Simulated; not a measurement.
# Be2H2 (singlet): wave-function methods side by side at angle Be2–Be1–H3 = 68.0°, 6-31G, part 2 of 2

Gaussian basis; 6-31G, core rule «outside noble gas», up to 2 orbitals frozen. The steps go on from the part before.

## 9. CCSDTQ on RHF

The input, in.yaml:

```yaml
crystal:
  periodic: [false, false, false]
  atoms:
    - {symbol: Be, position_ang: [-0.985128, 0.000000, 0.588679]}
    - {symbol: Be, position_ang: [0.760378, 0.000000, -0.588679]}
    - {symbol: H, position_ang: [0.132015, 0.000000, 1.342202]}
    - {symbol: H, position_ang: [1.877521, 0.000000, -1.342202]}
basis:
  gaussian: {orbitals: 6-31G}
magnetization: {spin_polarized: false}
correlation: {method: ccsdtq, electrons: outside_noble_gas}
```

Command:

```sh
$ dft run in.yaml --threads 1 --pin off --events-out ev --progress --plain --max-ram 2393MiB
```

The program printed (excerpt; [...] marks lines left out):

```text
Functional definition: HF
  name "HF"
  cite "Fock, Z. Phys. 61, 126 (1930) doi:10.1007/BF01340294"
  parent pbe
[...]
502 factors; integrals over basis functions are off by at most 1.6e-7 eV
[...]
mean field -823.97204891 eV, -30.2804142890 hartree, gradient 2.4e-6 eV, S^2 0.000000; 0 other end points of the search recorded, 0 dependent functions left out; unrestricted orbitals would lower it
[...]
2 core orbitals not correlated: weight in the atoms' cores, before any rotation towards them, 1.000 or more for the frozen orbitals, at most 0.000 for the correlated occupied ones
reference -823.97204891 eV, -30.2804142890 hartree; 3, 3 occupied and 17, 17 virtual orbitals, 502 factors
second order -1.38571427 eV of doubles, -0.00000000 eV of singles
cycle   1  -1.77435081 eV  change   -3.9e-1 eV  update   7.4e-2
[...]
cycle  22  -2.14359199 eV  change    3.5e-7 eV  update   1.7e-7
Total energy: -826.11564090 eV, -30.3591898418 hartree
```

Run time: 2.7 s. Hardware: 1 thread of INTEL XEON PLATINUM 8581C at 2.10GHz, shared host.

From the report: correlation -2.1436 eV; T1 0.056; largest double amplitude 0.18.

## 10. CCSDTQ on UHF

in.yaml: that of step 9 with these lines changed.

```diff
@@ -9,3 +9,3 @@
   gaussian: {orbitals: 6-31G}
-magnetization: {spin_polarized: false}
+magnetization: {spin_polarized: true, initial_magnetization: 0}
 correlation: {method: ccsdtq, electrons: outside_noble_gas}
```

The command is unchanged.

The program printed (excerpt; [...] marks lines left out):

```text
Functional definition: HF
  name "HF"
  cite "Fock, Z. Phys. 61, 126 (1930) doi:10.1007/BF01340294"
  parent pbe
[...]
502 factors; integrals over basis functions are off by at most 1.6e-7 eV
[...]
mean field -824.39161117 eV, -30.2958329178 hartree, gradient 3.5e-6 eV, S^2 0.760441; 11 other end points of the search recorded, 0 dependent functions left out
determinant -824.39161117 eV, -30.2958329178 hartree, with singles and doubles -825.98270454 eV, -30.3543045206 hartree
determinant -823.63712016 eV, -30.2681058844 hartree, with singles and doubles -825.55170603 eV, -30.3384656174 hartree
determinant -822.65790167 eV, -30.2321202689 hartree, with singles and doubles -824.62652008 eV, -30.3044656610 hartree
determinant -824.39161117 eV, -30.2958329178 hartree, with singles and doubles -826.03926499 eV, -30.3563830789 hartree
determinant -823.63712016 eV, -30.2681058844 hartree, with singles and doubles -825.62465050 eV, -30.3411462775 hartree
determinant -823.97204891 eV, -30.2804142890 hartree, with singles and doubles -826.03328568 eV, -30.3561633432 hartree
2 core orbitals not correlated: weight in the atoms' cores, before any rotation towards them, 1.000 or more for the frozen orbitals, at most 0.000 for the correlated occupied ones
reference -824.39161117 eV, -30.2958329178 hartree; 3, 3 occupied and 17, 17 virtual orbitals, 502 factors
second order -1.06524130 eV of doubles, -0.00000000 eV of singles
cycle   1  -1.37108831 eV  change   -3.1e-1 eV  update   6.0e-2
[...]
cycle  35  -1.72358834 eV  change   -2.1e-7 eV  update   5.5e-7
Total energy: -826.11519951 eV, -30.3591736210 hartree
```

Run time: 18 s. Hardware: 1 thread of INTEL XEON PLATINUM 8581C at 2.10GHz, shared host.

From the report: ⟨S²⟩ of the determinant 0.760 (pure singlet: 0.00); correlation -1.7236 eV; T1 0.173; largest double amplitude 0.22. The determinant is far from a pure spin state, so its energy mixes those of several spin states (harmless only where they are near-degenerate, as at dissociation).

## 11. CASSCF and MRCISD+Q, 2 electrons in 2 orbitals

in.yaml: that of step 10 with these lines changed.

```diff
@@ -9,3 +9,2 @@
   gaussian: {orbitals: 6-31G}
-magnetization: {spin_polarized: true, initial_magnetization: 0}
-correlation: {method: ccsdtq, electrons: outside_noble_gas}
+correlation: {method: fic_mrcisd_q, electrons: outside_noble_gas, active_space: {window: {electrons: 2, orbitals: 2}}}
```

Same command.

The program printed (excerpt; [...] marks lines left out):

```text
Functional definition: HF
  name "HF"
  cite "Fock, Z. Phys. 61, 126 (1930) doi:10.1007/BF01340294"
  parent pbe
[...]
314 factors; integrals over basis functions are off by at most 2.1e-4 eV
[...]
mean field -823.97203827 eV, -30.2804138980 hartree, gradient 2.4e-6 eV, S^2 0.000000; 0 other end points of the search recorded, 0 dependent functions left out; unrestricted orbitals would lower it
reference -823.97203827 eV, -30.2804138980 hartree; 5, 5 occupied and 17, 17 virtual orbitals, 314 factors
state -824.59134522 eV, -30.3031730086 hartree
contracted CI cycle   1: correlation 0.00000000 eV, 0.0000000000 hartree, residual 7.60e0 eV
contracted CI cycle   2: correlation -1.36209239 eV, -0.0500559722 hartree, residual 1.33e0 eV
contracted CI cycle   3: correlation -1.42759702 eV, -0.0524632229 hartree, residual 5.29e-1 eV
contracted CI cycle   4: correlation -1.43815168 eV, -0.0528510993 hartree, residual 2.18e-1 eV
contracted CI cycle   5: correlation -1.44031768 eV, -0.0529306985 hartree, residual 1.11e-1 eV
contracted CI cycle   6: correlation -1.44085484 eV, -0.0529504388 hartree, residual 5.46e-2 eV
contracted CI cycle   7: correlation -1.44097437 eV, -0.0529548314 hartree, residual 2.66e-2 eV
contracted CI cycle   8: correlation -1.44100145 eV, -0.0529558265 hartree, residual 1.21e-2 eV
contracted CI cycle   9: correlation -1.44100707 eV, -0.0529560330 hartree, residual 5.25e-3 eV
contracted CI cycle  10: correlation -1.44100802 eV, -0.0529560681 hartree, residual 2.04e-3 eV
contracted CI cycle  11: correlation -1.44100814 eV, -0.0529560725 hartree, residual 6.47e-4 eV
state -824.59134522 eV, -30.3031730086 hartree; corrected -826.10534030 eV, -30.3588113018 hartree
Total energy: -826.10534030 eV, -30.3588113018 hartree
```

It took 0.24 s on 1 thread of INTEL XEON PLATINUM 8581C at 2.10GHz, shared host.

From the report: 4 determinants; active occupations 1.84, 0.16.

## 12. CASSCF and NEVPT2, 2 electrons in 2 orbitals

in.yaml: that of step 11 with these lines changed.

```diff
@@ -9,2 +9,2 @@
   gaussian: {orbitals: 6-31G}
-correlation: {method: fic_mrcisd_q, electrons: outside_noble_gas, active_space: {window: {electrons: 2, orbitals: 2}}}
+correlation: {method: sc_nevpt2, electrons: outside_noble_gas, active_space: {window: {electrons: 2, orbitals: 2}}}
```

The command is unchanged.

The program printed:

```text
Functional definition: HF
  name "HF"
  cite "Fock, Z. Phys. 61, 126 (1930) doi:10.1007/BF01340294"
  parent pbe
  exchange = exact_x
  correlation = 0
314 factors; integrals over basis functions are off by at most 2.1e-4 eV
mean field evaluation 1: about -822.9723 eV, gradient 9.8e0 eV
mean field evaluation 2: about -822.9676 eV, gradient 9.8e0 eV
mean field evaluation 4: about -823.9463 eV, gradient 8.5e-1 eV
mean field evaluation 8: about -823.9721 eV, gradient 1.6e-2 eV
mean field -823.97203827 eV, -30.2804138980 hartree, gradient 2.4e-6 eV, S^2 0.000000; 0 other end points of the search recorded, 0 dependent functions left out; unrestricted orbitals would lower it
reference -823.97203827 eV, -30.2804138980 hartree; 5, 5 occupied and 17, 17 virtual orbitals, 314 factors
state -824.59134522 eV, -30.3031730086 hartree
state -824.59134522 eV, -30.3031730086 hartree; corrected -825.60458394 eV, -30.3404088448 hartree
Total energy: -825.60458394 eV, -30.3404088448 hartree
```

Run time: 0.18 s. Hardware: 1 thread of INTEL XEON PLATINUM 8581C at 2.10GHz, shared host.

From the report: 4 determinants; active occupations 1.84, 0.16.

## 13. Full CI

in.yaml: that of step 12 with these lines changed.

```diff
@@ -9,2 +9,2 @@
   gaussian: {orbitals: 6-31G}
-correlation: {method: sc_nevpt2, electrons: outside_noble_gas, active_space: {window: {electrons: 2, orbitals: 2}}}
+correlation: {method: fci, electrons: outside_noble_gas}
```

Same command.

The program printed:

```text
Functional definition: HF
  name "HF"
  cite "Fock, Z. Phys. 61, 126 (1930) doi:10.1007/BF01340294"
  parent pbe
  exchange = exact_x
  correlation = 0
502 factors; integrals over basis functions are off by at most 1.6e-7 eV
mean field evaluation 1: about -822.9723 eV, gradient 9.8e0 eV
mean field evaluation 2: about -822.9676 eV, gradient 9.8e0 eV
mean field evaluation 4: about -823.9463 eV, gradient 8.5e-1 eV
mean field evaluation 8: about -823.9721 eV, gradient 1.6e-2 eV
mean field -823.97204891 eV, -30.2804142890 hartree, gradient 2.4e-6 eV, S^2 0.000000; 0 other end points of the search recorded, 0 dependent functions left out; unrestricted orbitals would lower it
mean field evaluation 16: about -823.9545 eV, gradient 6.2e0 eV
2 core orbitals not correlated: weight in the atoms' cores, before any rotation towards them, 1.000 or more for the frozen orbitals, at most 0.000 for the correlated occupied ones
reference -823.97204891 eV, -30.2804142890 hartree; 3, 3 occupied and 17, 17 virtual orbitals, 502 factors
state -826.11571763 eV, -30.3591926616 hartree
Total energy: -826.11571763 eV, -30.3591926616 hartree
```

Run time: 1.9 s. Hardware: 1 thread of INTEL XEON PLATINUM 8581C at 2.10GHz, shared host.

From the report: 664,592 determinants, symmetry A'.

## 14. How many determinants matter

Natural occupations of the FCI state about the gap (report; correlated orbitals 1 to 10): 1.968, 1.962, 1.826, 0.134, 0.028, 0.022, 0.020, 0.014, 0.007, 0.006. The count of effectively unpaired electrons, Σ n²(2 − n)², is 0.18; a single determinant of this spin has 0.

## 15. Misses and costs

The yardstick is full CI for this spin, exact in this basis with these frozen cores. Rows without a time come out of other runs: HF, MP2 and CCSD of CCSD(T), CCSDT of CCSDT(Q), CASSCF and MRCISD of the multireference runs.

Differences are taken before rounding.

| method | energy from the lowest RHF (kJ/mol) | from FCI (kJ/mol) | time |
| --- | --- | --- | --- |
| RHF | 0.0 | +206.8 |  |
| UHF | -40.5 | +166.4 |  |
| RMP2 | -133.7 | +73.1 |  |
| UMP2 | -143.3 | +63.6 |  |
| CISD | -189.2 | +17.7 | 0.24 s |
| RCCSD | -199.6 | +7.3 |  |
| UCCSD | -199.5 | +7.4 |  |
| RCCSD(T) | -204.2 | +2.6 | 0.21 s |
| UCCSD(T) | -203.2 | +3.6 | 0.75 s |
| BCCD(T) | -204.2 | +2.7 | 0.24 s |
| RCCSDT | -206.5 | +0.4 |  |
| UCCSDT | -206.4 | +0.4 |  |
| RCCSDT(Q) | -206.7 | +0.1 | 0.45 s |
| UCCSDT(Q) | -206.8 | +0.1 | 2.2 s |
| RCCSDTQ | -206.8 | 0.0 | 2.7 s |
| UCCSDTQ | -206.8 | 0.0 | 18 s |
| CASSCF pair | -59.8 | +147.1 |  |
| NEVPT2 pair | -157.5 | +49.3 | 0.18 s |
| MRCISD pair | -198.8 | +8.0 |  |
| MRCISD+Q pair | -205.8 | +1.0 | 0.24 s |
| FCI | -206.8 | 0 | 1.9 s |

Among the levels timed on like hardware and quicker than the yardstick, those that no quicker one beats, quickest first: NEVPT2 pair (0.18 s, +49.3 kJ/mol); RCCSD(T) (0.21 s, +2.6 kJ/mol); MRCISD+Q pair (0.24 s, +1.0 kJ/mol); RCCSDT(Q) (0.45 s, +0.1 kJ/mol). Runs this short are mostly start-up, so their order is noise.

## 16. Results

This closing draws on all 2 parts.

| quantity | value |
| --- | --- |
| FCI below the RHF energy | -2.1437 eV |
| RMP2 from FCI | +73.1 kJ/mol |
| UMP2 from FCI | +63.6 kJ/mol |
| RCCSD from FCI | +7.3 kJ/mol |
| RCCSD(T) from FCI | +2.6 kJ/mol |
| UCCSD(T) from FCI | +3.6 kJ/mol |
| RCCSDT(Q) from FCI | +0.1 kJ/mol |
| UCCSDT(Q) from FCI | +0.1 kJ/mol |
| NEVPT2 pair from FCI | +49.3 kJ/mol |
| MRCISD+Q pair from FCI | +1.0 kJ/mol |
| levels within 1 kcal/mol (43 meV) | RCCSD(T), UCCSD(T), BCCD(T), RCCSDT, UCCSDT, RCCSDT(Q), UCCSDT(Q), RCCSDTQ, UCCSDTQ, MRCISD+Q pair |
| T1 diagnostic | 0.049 |
| effectively unpaired electrons | 0.18 |

**Reading.** RCCSD(T) misses by +2.6 kJ/mol, 1.3 % of the correlation energy. Of the multireference levels listed MRCISD+Q pair comes nearest in total energy (+1.0 kJ/mol), which doesn't show that its space is the better one. These misses are within one basis, not against nature.

Hardware used for the timed runs behind this: one thread of Intel Xeon Platinum 8581C. The machines were shared, and the program was a development build.
